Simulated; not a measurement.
# Zr2Ga: further runs on the relaxed cell

The task, for Zr2Ga: relax it again with other functionals.

Method: DFT PBE, scalar-relativistic, plane waves, PAW.

1 further run of the same task is left out (it didn't finish).

**1. The structure to begin with**

The structure is tetragonal, space group I4/mcm (No. 140). Conventional cell: a = 6.717 Å, b = 6.717 Å, c = 5.447 Å, α = 90.00°, β = 90.00°, γ = 90.00°. Around Zr (site symmetry m2m) lie 4 Ga at 2.89 Å and 7 Zr at 2.92 to 3.42 Å. Around Ga (site symmetry 422) lie 2 Ga at 2.72 Å and 8 Zr at 2.89 Å.

Structure file:

```cif
data_structure
_symmetry_space_group_name_H-M 'P 1'
_symmetry_Int_Tables_number 1
_cell_length_a 5.4749
_cell_length_b 5.4749
_cell_length_c 5.4749
_cell_angle_alpha 104.328
_cell_angle_beta 104.328
_cell_angle_gamma 120.335
_cell_volume 122.87
loop_
_atom_site_label
_atom_site_type_symbol
_atom_site_fract_x
_atom_site_fract_y
_atom_site_fract_z
_atom_site_occupancy
Zr1 Zr 0.15370 0.65370 0.80740 1
Zr2 Zr 0.65370 0.84630 0.50000 1
Zr3 Zr 0.84630 0.34630 0.19260 1
Zr4 Zr 0.34630 0.15370 0.50000 1
Ga1 Ga 0.75000 0.75000 0.00000 1
Ga2 Ga 0.25000 0.25000 0.00000 1
```

It is the result of an earlier relaxation at this level (volume 20.48 Å³/atom; gap on the mesh: none (metal)).

**2. Relaxing with LDA**

Input file input.yaml:

```yaml
crystal:
  lattice:
    - [-3.3583094856, 3.3583094856, 2.7235914589]
    - [3.3583094856, -3.3583094856, 2.7235914589]
    - [3.3583094856, 3.3583094856, -2.7235914589]
  atoms:
    - { symbol: Zr, position: [0.1536988041, 0.6536988041, 0.8073976082] }
    - { symbol: Zr, position: [0.6536988041, 0.8463011959, 0.5] }
    - { symbol: Zr, position: [0.8463011959, 0.3463011959, 0.1926023918] }
    - { symbol: Zr, position: [0.3463011959, 0.1536988041, 0.5] }
    - { symbol: Ga, position: [0.75, 0.75, 0.0] }
    - { symbol: Ga, position: [0.25, 0.25, 0.0] }
basis:
  ecutwfc: 420
kpoints:
  mp_grid: { grid: [8, 8, 8] }
hamiltonian:
  xc: lda
scf:
  occupations: { method: gaussian, width: 0.1 }
output:
  forces: true
  stress: true
  eigenvalues: true
relax:
  adjacent_minimum: "off"
  f_tol: 0.005
  max_steps: 50
  cell: { stress_tol: 0.05 }
```

Command:

```sh
$ dft run input.yaml --threads 1 --pin off --max-ram 2560MiB --backend cpu --events-out ev --progress --plain --runs-dir out
```

Output:

```text
Warning: RAYON_NUM_THREADS=1 ignored (pool sized by the plan → 1); use --threads N
Engine: dft, x86_64-unknown-linux-gnu
Pseudopotentials: kind: paw
Pseudopotential: Zr, paw, valence charge 12, recommended cutoff 420 eV (normal), Zr.paw
Pseudopotential: Ga, paw, valence charge 13, recommended cutoff 420 eV (normal), Ga.paw
Functional definition: SPW92
  exchange = slater_x
  correlation = pw_c
Crystal: 6 atoms, lattice volume = 122.869 Å³
Basis set: ecut = 420 eV, 2369 PW (Γ)
Bands: 45, of which v1, the nominal top of the filled ones, is band 37 counted from 1 (36 counted from 0)
Symmetry: 16 space group operations
Space group: I4/mcm (ITA 140), of the structure as read, at distance tolerance 5.0e-5 Å
k-points: 59 of 512
Non-local potential: Zr, projectors of the file, l = 0: 3, l = 1: 2, l = 2: 2, l = 3: 2
Non-local potential: Ga, projectors of the file, l = 0: 2, l = 1: 2, l = 2: 3, l = 3: 1
PAW form: soft (Blöchl's): semilocal exchange-correlation on the pseudo side does not see the compensation charge
PAW frozen core: Zr, regenerated for the run's functional, and the local potential with it (the file was generated under x = pbe(κ = 0.804, μ = 0.2195149727645171), c = pbe(β = 0.06672455060314922))
PAW frozen core: Ga, regenerated for the run's functional, and the local potential with it (the file was generated under x = pbe(κ = 0.804, μ = 0.2195149727645171), c = pbe(β = 0.06672455060314922))
PAW one-centre angular grid: Zr, 590 points (default); XC on 64 Gauss nodes
PAW one-centre angular grid: Ga, 590 points (default); XC on 64 Gauss nodes
Initial density: superposition of atomic densities (neutral atoms: chi_scale 0, normalization atom), corrected by the library's trained network
Initial wavefunctions: pseudopotential atomic-orbital guess
Functional: x = slater, c = lda
SCF iter   1: F=—  HF=-23726.764117 eV  |F-HF|=—  |Δ(HF+E_count)|=         —  Δρ=6.60e-3  dr2=3.10e-2  ethr=1.77e-3  ⟨swp⟩=5.4  Hψ=10386  notcnv=0
preconditioner: auto → Kerker (q_TF=auto, 2.507 Å⁻¹)  [metal: Δε(μ)=0.007 eV  Ē_g=16.414 eV  σ=0.100 eV  W_gap=0.04  n_scr=34 (ndim 8)  ℏωp=27.2 eV  f_vac=0.000  D(μ)=5.04/eV (n_scr^D=46)]
SCF iter   2: F=—  HF=-23726.758788 eV  |F-HF|=—  |Δ(HF+E_count)|=   5.33e-3  Δρ=3.57e-3  dr2=1.14e-2  ethr=4.18e-5  ⟨swp⟩=1.1  Hψ=3168  notcnv=0
SCF iter   3: F=—  HF=-23726.757018 eV  |F-HF|=—  |Δ(HF+E_count)|=   1.77e-3  Δρ=1.08e-3  dr2=8.21e-4  ethr=1.54e-5  ⟨swp⟩=2.0  Hψ=3785  notcnv=0
SCF iter   4: F=—  HF=-23726.756124 eV  |F-HF|=—  |Δ(HF+E_count)|=   8.94e-4  Δρ=3.55e-4  dr2=1.33e-4  ethr=1.11e-6  ⟨swp⟩=2.0  Hψ=3665  notcnv=0
SCF iter   5: F=—  HF=-23726.756084 eV  |F-HF|=—  |Δ(HF+E_count)|=   4.05e-5  Δρ=7.45e-5  dr2=3.94e-6  ethr=1.80e-7  ⟨swp⟩=2.0  Hψ=3732  notcnv=0
SCF iter   6: F=—  HF=-23726.756079 eV  |F-HF|=—  |Δ(HF+E_count)|=   4.47e-6  Δρ=1.62e-5  dr2=2.70e-7  ethr=5.32e-9  ⟨swp⟩=2.1  Hψ=4506  notcnv=0
SCF iter   7: F=-23726.756079 eV  HF=-23726.756079 eV  |F-HF|=2.05e-9  |Δ(HF+E_count)|=   6.80e-8  Δρ=3.20e-6  dr2=6.32e-9  ethr=1.35e-10  ⟨swp⟩=8.2  Hψ=8910  notcnv=0
SCF 1 converged in 7 iterations: F = -23726.756079 eV  dr2 = 6.32e-9
relax step   1: F+E_penalty+E_count = -23726.75607922 eV  Δ(F+E_penalty+E_count) = +0.000e0 eV  max|allowed force component| = 9.209e-3 eV/Å  Δτ_max = 0.0000 Å  P = -7.184 GPa  Ω = 122.869 Å³  (7 SCF iters, dr2 threshold 1.00e-7 eV, accepted)
Crystal: 6 atoms, lattice volume = 106.345 Å³
Basis set: ecut = 420 eV, 2065 PW (Γ)
Initial density: handed on by an earlier stage of this run
Initial wavefunctions: those handed on with the density
iter 1 solved again at ethr=2.06e-4 eV; its pass at ethr=3.10e-3 eV (dr2=1.52e-1 eV) is discarded
SCF iter   1: F=—  HF=-23726.721722 eV  |F-HF|=—  |Δ(HF+E_count)|=         —  Δρ=9.98e-3  dr2=1.53e-1  ethr=2.06e-4  ⟨swp⟩=1.0  Hψ=12650  notcnv=0
preconditioner: auto → Kerker (q_TF=auto, 2.568 Å⁻¹)  [metal: Δε(μ)=0.033 eV  Ē_g=16.457 eV  σ=0.100 eV  W_gap=0.18  n_scr=34 (ndim 8)  ℏωp=29.3 eV  f_vac=0.000  D(μ)=4.19/eV (n_scr^D=34)]
SCF iter   2: F=—  HF=-23726.686124 eV  |F-HF|=—  |Δ(HF+E_count)|=   3.56e-2  Δρ=3.96e-3  dr2=3.45e-2  ethr=2.06e-4  ⟨swp⟩=2.0  Hψ=4348  notcnv=0
SCF iter   3: F=—  HF=-23726.672459 eV  |F-HF|=—  |Δ(HF+E_count)|=   1.37e-2  Δρ=2.59e-3  dr2=1.13e-2  ethr=4.66e-5  ⟨swp⟩=2.0  Hψ=3656  notcnv=0
SCF iter   4: F=—  HF=-23726.668308 eV  |F-HF|=—  |Δ(HF+E_count)|=   4.15e-3  Δρ=6.50e-4  dr2=2.82e-4  ethr=1.53e-5  ⟨swp⟩=2.0  Hψ=3891  notcnv=0
SCF iter   5: F=—  HF=-23726.668629 eV  |F-HF|=—  |Δ(HF+E_count)|=   3.21e-4  Δρ=1.05e-4  dr2=1.03e-5  ethr=3.80e-7  ⟨swp⟩=2.0  Hψ=3913  notcnv=0
SCF iter   6: F=-23726.668629 eV  HF=-23726.668629 eV  |F-HF|=1.62e-7  |Δ(HF+E_count)|=   5.23e-7  Δρ=2.25e-5  dr2=2.48e-7  ethr=8.11e-10  ⟨swp⟩=4.4  Hψ=12371  notcnv=0
the search or the solves at the SCF's close seem to have found levels that the self-consistency loop had missed (the run counts 1). By its estimate they hold under 1e-12 electrons; where the run keeps them, the occupations were computed again with them
SCF 2 converged in 6 iterations: F = -23726.668629 eV  dr2 = 2.48e-7
relax step   2: F+E_penalty+E_count = -23726.66862889 eV  Δ(F+E_penalty+E_count) = +8.745e-2 eV  max|allowed force component| = 5.883e-2 eV/Å  Δτ_max = 0.0144 Å  P = +11.012 GPa  Ω = 106.345 Å³  energy of the carried Pulay correction = +2.260e-3 eV  (6 SCF iters, dr2 threshold 6.00e-7 eV, rejected (line search))
Crystal: 6 atoms, lattice volume = 115.744 Å³
Basis set: ecut = 420 eV, 2209 PW (Γ)
iter 1 solved again at ethr=8.88e-5 eV; its pass at ethr=3.10e-3 eV (dr2=6.57e-2 eV) is discarded
SCF iter   1: F=—  HF=-23726.965740 eV  |F-HF|=—  |Δ(HF+E_count)|=         —  Δρ=6.10e-3  dr2=6.64e-2  ethr=8.88e-5  ⟨swp⟩=1.0  Hψ=12472  notcnv=0
preconditioner: auto → Kerker (q_TF=auto, 2.532 Å⁻¹)  [metal: Δε(μ)=0.016 eV  Ē_g=16.622 eV  σ=0.100 eV  W_gap=0.09  n_scr=34 (ndim 8)  ℏωp=28.0 eV  f_vac=0.000  D(μ)=4.35/eV (n_scr^D=34)]
SCF iter   2: F=—  HF=-23726.950073 eV  |F-HF|=—  |Δ(HF+E_count)|=   1.57e-2  Δρ=2.52e-3  dr2=1.58e-2  ethr=8.88e-5  ⟨swp⟩=2.0  Hψ=3630  notcnv=0
SCF iter   3: F=—  HF=-23726.944020 eV  |F-HF|=—  |Δ(HF+E_count)|=   6.05e-3  Δρ=1.56e-3  dr2=4.43e-3  ethr=2.13e-5  ⟨swp⟩=2.0  Hψ=3790  notcnv=0
SCF iter   4: F=—  HF=-23726.942329 eV  |F-HF|=—  |Δ(HF+E_count)|=   1.69e-3  Δρ=3.94e-4  dr2=1.03e-4  ethr=5.99e-6  ⟨swp⟩=2.0  Hψ=3887  notcnv=0
SCF iter   5: F=—  HF=-23726.942455 eV  |F-HF|=—  |Δ(HF+E_count)|=   1.26e-4  Δρ=4.99e-5  dr2=5.15e-6  ethr=1.39e-7  ⟨swp⟩=2.0  Hψ=3940  notcnv=0
SCF iter   6: F=—  HF=-23726.942454 eV  |F-HF|=—  |Δ(HF+E_count)|=   1.01e-6  Δρ=1.00e-5  dr2=8.91e-8  ethr=6.96e-9  ⟨swp⟩=2.0  Hψ=4834  notcnv=0
SCF iter   7: F=—  HF=-23726.942454 eV  |F-HF|=—  |Δ(HF+E_count)|=   5.35e-8  Δρ=2.76e-6  dr2=1.17e-8  ethr=1.20e-10  ⟨swp⟩=2.0  Hψ=3850  notcnv=0
SCF iter   8: F=—  HF=-23726.942454 eV  |F-HF|=—  |Δ(HF+E_count)|=   3.74e-9  Δρ=3.70e-7  dr2=1.36e-10  ethr=1.58e-11  ⟨swp⟩=2.0  Hψ=3307  notcnv=0
SCF iter   9: F=-23726.942454 eV  HF=-23726.942454 eV  |F-HF|=0.00e0  |Δ(HF+E_count)|=  1.82e-11  Δρ=5.82e-8  dr2=3.07e-12  ethr=1.00e-12  ⟨swp⟩=4.4  Hψ=8695  notcnv=0
SCF 3 converged in 9 iterations: F = -23726.942454 eV  dr2 = 3.07e-12
relax step   3: F+E_penalty+E_count = -23726.94245393 eV  Δ(F+E_penalty+E_count) = -1.864e-1 eV  max|allowed force component| = 1.319e-2 eV/Å  Δτ_max = 0.0084 Å  P = -0.847 GPa  Ω = 115.744 Å³  energy of the carried Pulay correction = +9.361e-4 eV  (9 SCF iters, accepted)
[... 9 lines left out ...]
relax step   4: F+E_penalty+E_count = -23726.94490088 eV  Δ(F+E_penalty+E_count) = -2.447e-3 eV  max|allowed force component| = 7.020e-3 eV/Å  Δτ_max = 0.0016 Å  P = -0.015 GPa  Ω = 114.966 Å³  energy of the carried Pulay correction = +1.042e-3 eV  (5 SCF iters, dr2 threshold 6.00e-7 eV, accepted)
[... 9 lines left out ...]
relax step   5: F+E_penalty+E_count = -23726.94495663 eV  Δ(F+E_penalty+E_count) = -5.575e-5 eV  max|allowed force component| = 1.192e-3 eV/Å  Δτ_max = 0.0010 Å  P = +0.015 GPa  Ω = 114.927 Å³  energy of the carried Pulay correction = +1.047e-3 eV  (5 SCF iters, dr2 threshold 1.19e-8 eV, accepted)
[... 9 lines left out ...]
relax step   6: F+E_penalty+E_count = -23726.94496550 eV  Δ(F+E_penalty+E_count) = -8.876e-6 eV  max|allowed force component| = 3.124e-5 eV/Å  Δτ_max = 0.0002 Å  P = +0.000 GPa  Ω = 114.941 Å³  energy of the carried Pulay correction = +1.045e-3 eV  (5 SCF iters, dr2 threshold 7.02e-9 eV, accepted)
Initial wavefunctions: pseudopotential atomic-orbital guess (no wavefunctions were taken with the density)
iter 1 solved again at ethr=1.41e-8 eV; its pass at ethr=3.10e-3 eV (dr2=1.04e-5 eV) is discarded
SCF iter   1: F=—  HF=-23726.944027 eV  |F-HF|=—  |Δ(HF+E_count)|=         —  Δρ=5.17e-5  dr2=6.23e-7  ethr=1.41e-8  ⟨swp⟩=3.0  Hψ=17943  notcnv=0
SCF iter   2: F=—  HF=-23726.944023 eV  |F-HF|=—  |Δ(HF+E_count)|=   3.99e-6  Δρ=4.10e-5  dr2=7.93e-7  ethr=8.41e-10  ⟨swp⟩=2.0  Hψ=3491  notcnv=0
SCF iter   3: F=—  HF=-23726.944023 eV  |F-HF|=—  |Δ(HF+E_count)|=   4.09e-9  Δρ=1.24e-5  dr2=6.26e-8  ethr=8.41e-10  ⟨swp⟩=2.0  Hψ=3498  notcnv=0
SCF iter   4: F=—  HF=-23726.944023 eV  |F-HF|=—  |Δ(HF+E_count)|=   8.03e-8  Δρ=1.83e-6  dr2=3.95e-9  ethr=8.46e-11  ⟨swp⟩=2.0  Hψ=3387  notcnv=0
SCF iter   5: F=—  HF=-23726.944023 eV  |F-HF|=—  |Δ(HF+E_count)|=   6.02e-9  Δρ=3.51e-7  dr2=8.26e-11  ethr=5.34e-12  ⟨swp⟩=2.0  Hψ=3897  notcnv=0
SCF iter   6: F=-23726.944023 eV  HF=-23726.944023 eV  |F-HF|=7.28e-12  |Δ(HF+E_count)|=  7.28e-12  Δρ=3.08e-8  dr2=1.49e-12  ethr=1.00e-12  ⟨swp⟩=4.1  Hψ=8418  notcnv=0
SCF 7 converged in 6 iterations: F = -23726.944023 eV  dr2 = 1.49e-12
relax step   7: F+E_penalty+E_count = -23726.94402259 eV  Δ(F+E_penalty+E_count) = +9.429e-4 eV  max|allowed force component| = 2.299e-5 eV/Å  Δτ_max = 0.0000 Å  P = -0.004 GPa  Ω = 114.941 Å³  stress off target by 4.84e-3 GPa  SCF on the basis re-selected at this cell (its energy is not comparable with the rows above)  (6 SCF iters)
basis re-selected at this cell: Δ(F+E_penalty+E_count) = +9.429e-4 eV, ΔP = -0.004 GPa vs the last step (what re-selecting the basis moved, of the pressure what is left beyond the Pulay correction that the steps carried, after the strain that the cell walked since its last selection, with what the two solves' SCF thresholds leave and, on support functions, any second-order correction that the steps lacked; it is no measure of the basis error at this ecutwfc). The dense FFT grid was sized anew with the basis: this SCF ran on 36×36×36 points, the steps before it on 40×40×40, so part of this shift can come from that change (see relax.cell in the input reference). This SCF's stress stands 4.84e-3 GPa from its target on what of the cell is left free (relax.cell.stress_tol is 5.00e-2 GPa) and its largest allowed force component is 2.30e-5 eV/Å (relax.f_tol is 5.00e-3 eV/Å): within both
SCF converged after 6 iterations
Free energy (F): -23726.944023 eV
Harris-Foulkes:  -23726.944023 eV  (|F-HF|=7.28e-12)
Internal energy: -23726.922218 eV  (E = F + TS)
E sigma→0 (E₀):  -23726.933120 eV
Entropy (-TS):   -0.021804 eV (-3.634 meV/atom)
Fermi energy:    13.864653 eV
--- Per-component energies (eV) ---
  E_band       = -311.855184
  E_kinetic    = 1575.587784
  E_local      = -5953.374780  (includes V_loc(G=0)·N_el)
  E_nonlocal   = 1183.256470
  E_hartree    = 2459.277796
  E_xc         = -786.377308
  E_vxc        = -888.289969  (∫ρ·V_xc dr)
  E_paw        = -15214.062882  (= ΣΔE_a)
  E_vpaw       = -1147.590192  (= ΣTr[D̂ρ^β])
  E_aug_tail   = -0.000173  (compensation charges beyond the density's cutoff)
  E_ewald      = -6996.167689
  E_core_change = 4.938563  (= ΣΔE_core)
  E_smearing   = -0.021804  (= −TS)
  E_closure    = 0.000000  (closes the sum)
  Σ components = -23726.944023   (vs F -23726.944023, Δ=0.00e0)
--- Forces (eV/Å), atoms counted from 1 ---
  atom   1  Zr    -0.00002299    -0.00002299     0.00000000
  atom   2  Zr     0.00002299    -0.00002299    -0.00000000
  atom   3  Zr     0.00002299     0.00002299     0.00000000
  atom   4  Zr    -0.00002299     0.00002299    -0.00000000
  atom   5  Ga     0.00000000     0.00000000     0.00000000
  atom   6  Ga    -0.00000000    -0.00000000     0.00000000
  max |Σ_I F_I| component: 1.73e-17 eV/Å
--- Stress (GPa, compression-positive) ---
       -0.004842       0.000000       0.000000
        0.000000      -0.004842      -0.000000
       -0.000000      -0.000000      -0.001533
  P = ⅓ Tr σ = -0.0037 GPa (-0.037 kbar)
--- Band table (eV; the first three rows and the last of 59) ---
  k-point 0: bands = ["-34.2277", "-34.1384", "-34.0447", "-34.0447", "-12.6980", "-12.6672", "-12.3825", "-12.3825", "-12.3211", "-12.3211", "-12.2841", "-12.2230", "-12.1734", "-11.8904", "-11.8057", "-11.8057", "-0.3665", "-0.2118", "-0.2118", "-0.0488", "-0.0264", "-0.0244", "-0.0042", "0.0265", "0.0265", "0.1259", "5.3044", "9.2800", "11.6370", "11.9370", "12.1697", "12.1697", "12.8627", "13.0294", "13.0294", "13.3344", "13.3344", "13.5820", "15.4883", "15.5069", "16.1617", "16.2210", "16.2210", "17.4776", "17.4776"]
  k-point 1: bands = ["-34.2235", "-34.1380", "-34.0493", "-34.0447", "-12.6856", "-12.6772", "-12.3889", "-12.3815", "-12.3624", "-12.3218", "-12.2139", "-12.2101", "-12.1831", "-11.8956", "-11.8315", "-11.8061", "-0.3662", "-0.2134", "-0.2085", "-0.0488", "-0.0268", "-0.0257", "-0.0061", "0.0263", "0.0277", "0.1272", "5.4108", "9.3462", "11.1754", "11.6698", "12.4532", "12.5366", "12.8251", "12.8492", "13.0071", "13.2504", "13.4241", "13.6115", "15.4950", "15.6153", "16.0795", "16.0835", "16.0862", "17.4424", "17.7292"]
  k-point 2: bands = ["-34.2131", "-34.1359", "-34.0622", "-34.0447", "-12.6968", "-12.6438", "-12.4565", "-12.3731", "-12.3332", "-12.3235", "-12.2244", "-12.1796", "-12.1237", "-11.9119", "-11.8909", "-11.8075", "-0.3653", "-0.2173", "-0.2002", "-0.0489", "-0.0330", "-0.0242", "-0.0102", "0.0260", "0.0300", "0.1304", "5.6938", "9.5219", "10.5381", "11.3710", "12.2085", "12.7642", "12.8515", "12.9732", "13.0201", "13.1957", "13.5664", "13.6188", "15.4921", "15.7474", "15.8252", "15.8986", "16.1561", "17.4460", "17.9520"]
  k-point 58: bands = ["-34.1525", "-34.1254", "-34.0895", "-34.0895", "-12.7186", "-12.6493", "-12.4554", "-12.4132", "-12.3047", "-12.3047", "-12.1751", "-12.0855", "-11.9938", "-11.9938", "-11.9453", "-11.9453", "-0.3614", "-0.1979", "-0.1979", "-0.0637", "-0.0458", "-0.0260", "-0.0169", "0.0311", "0.0311", "0.1425", "6.8362", "9.9438", "10.5023", "10.6477", "10.6477", "12.7503", "12.7555", "12.7555", "13.3955", "13.4578", "14.0839", "14.3384", "14.7604", "14.7604", "15.5877", "15.8078", "16.0413", "16.0413", "17.9408"]
--- Relaxed structure (6 steps of the walk, 5 accepted, 1 SCFs on fresh bases) ---
  F+E_penalty+E_count = -23726.94402259 eV   max|allowed force component| = 2.299e-5 eV/Å   (the final SCF, on the basis selected at the relaxed cell)
  cell:  # Å, volume = 114.9410 Å³
    - [-3.2773993155823815, 3.2773993155823815, 2.675200276266942]
    - [3.2773993155823815, -3.2773993155823815, 2.675200276266942]
    - [3.2773993155823815, 3.2773993155823815, -2.675200276266942]
  atoms:
    - { symbol: Zr, position: [0.15289883854780112, 0.652898838547801, 0.8057976770956021] }
    - { symbol: Zr, position: [0.6528988385478013, 0.847101161452199, 0.5] }
    - { symbol: Zr, position: [0.8471011614521988, 0.3471011614521989, 0.1942023229043977] }
    - { symbol: Zr, position: [0.3471011614521989, 0.15289883854780112, 0.5] }
    - { symbol: Ga, position: [0.75, 0.75, 4.30455532119925e-20] }
    - { symbol: Ga, position: [0.25, 0.25, 4.3045553211992504e-20] }
```

Wall time 2 min (1 thread of Intel Xeon Platinum 8488C (Sapphire Rapids), shared host); peak memory 0.68 GiB.

Relaxation path:

| step | energy from step 1 (eV/cell) | largest force component (eV/Å) | pressure (GPa) | volume (Å³) |
| --- | --- | --- | --- | --- |
| 1 | 0.0000 | 0.0092 | -7.18 | 122.87 |
| 2 | 0.0874 | 0.0588 | 11.01 | 106.34 |
| 3 | -0.1864 | 0.0132 | -0.85 | 115.74 |
| 4 | -0.1888 | 0.0070 | -0.02 | 114.97 |
| 5 | -0.1889 | 0.0012 | 0.01 | 114.93 |
| 6 | -0.1889 | 0.0000 | 0.00 | 114.94 |
| 7 | -0.1879 | 0.0000 | 0.00 | 114.94 |

Step 1 is the start. Step 7 repeats the geometry before it on a plane-wave basis chosen anew for that cell, so its energy need not be comparable with the rows above. Step 2 was tried and not accepted.

Lengths and angles in the start's conventional setting:

|  | before | after | change |
| --- | --- | --- | --- |
| a (Å) | 6.717 | 6.555 | -2.4 % |
| b (Å) | 6.717 | 6.555 | -2.4 % |
| c (Å) | 5.447 | 5.350 | -1.8 % |
| volume (Å³/atom) | 20.48 | 19.16 | -6.5 % |
| shortest distance (Å) | 2.724 | 2.675 | -1.8 % |
| space group (0.01 Å) | I4/mcm | I4/mcm | same |

The run keeps the 16 symmetry operations of the start, so it could not have lowered the symmetry.

**3. Variant: hubbard.sites [{species: Zr, l: d, u_eff: 3.0}], hubbard.double_counting fll, preconditioner resta, lower_state_search standard**

input.yaml: that of step 2 with these lines changed.

```diff
@@ -18,8 +18,11 @@
   xc: lda
+  hubbard: { sites: [{ species: Zr, l: d, u_eff: 3.0 }], double_counting: fll }
 scf:
   occupations: { method: gaussian, width: 0.1 }
+  mixing: { preconditioner: resta }
+  lower_state_search: standard
 output:
   forces: true
+  eigenvalues: true
   stress: true
-  eigenvalues: true
 relax:
```

Command:

```sh
$ dft run input.yaml --threads 1 --pin off --max-ram 2560MiB --backend cpu --events-out ev --progress --plain --runs-dir out
```

Output, shortened:

```text
Warning: RAYON_NUM_THREADS=1 ignored (pool sized by the plan → 1); use --threads N
Zr: projections on atomic orbitals take those of the free atom [Ar 3d10] 4s2 4p6 4d2 5s2, of charge +0.00 (hamiltonian.pseudopotentials.projection_atoms); the dataset's partial waves leave at most 4.4e-6 of an orbital's norm unspanned inside its sphere
Ga: projections on atomic orbitals take those of the free atom [Ar] 3d10 4s2 4p1, of charge +0.00 (hamiltonian.pseudopotentials.projection_atoms); the dataset's partial waves leave at most 1.1e-6 of an orbital's norm unspanned inside its sphere
[...]
[... 4 set-up lines as earlier in the session ...]
[...]
Crystal: 6 atoms, lattice volume = 122.869 Å³
Basis set: ecut = 420 eV, 2369 PW (Γ)
[...]
--- Band table (eV; the first three rows and the last of 59) ---
[...]
Occupation matrices written to <dir>
--- Relaxed structure (5 steps of the walk, 4 accepted, 1 SCFs on fresh bases) ---
  F+E_penalty+E_count = -23714.14485022 eV   max|allowed force component| = 1.345e-3 eV/Å   (the final SCF, on the basis selected at the relaxed cell)
  cell:  # Å, volume = 118.4159 Å³
    - [-3.3159801100771595, 3.3159801100771595, 2.69231664519033]
    - [3.3159801100771595, -3.3159801100771595, 2.69231664519033]
    - [3.3159801100771595, 3.3159801100771595, -2.69231664519033]
  atoms:
    - { symbol: Zr, position: [0.15407338988291525, 0.6540733898829151, 0.8081467797658304] }
    - { symbol: Zr, position: [0.6540733898829153, 0.8459266101170848, 0.5] }
    - { symbol: Zr, position: [0.8459266101170846, 0.3459266101170847, 0.19185322023416945] }
    - { symbol: Zr, position: [0.34592661011708475, 0.15407338988291525, 0.5] }
    - { symbol: Ga, position: [0.7499999999999999, 0.7499999999999999, 8.071041227248585e-21] }
    - { symbol: Ga, position: [0.24999999999999997, 0.24999999999999997, 8.071041227248583e-21] }
```

Run time: 2.3 min. Hardware: 1 thread of Intel Xeon Platinum 8488C (Sapphire Rapids), shared host; peak memory 0.91 GiB.

```
    run     ending                                        energy change  pressure (GPa)  gap (eV)  force (eV/Å)  cycles     time
 step 2  converged                                                    0             0.0      0.00          0.00       -    2 min
variant  converged  +2.13 eV/atom (U changed: no physical gain or loss)             0.0      0.00          0.00       -  2.3 min
```

The U term adds an energy of its own, so the shift says nothing about which run is better.

[end of part 1 of 2]
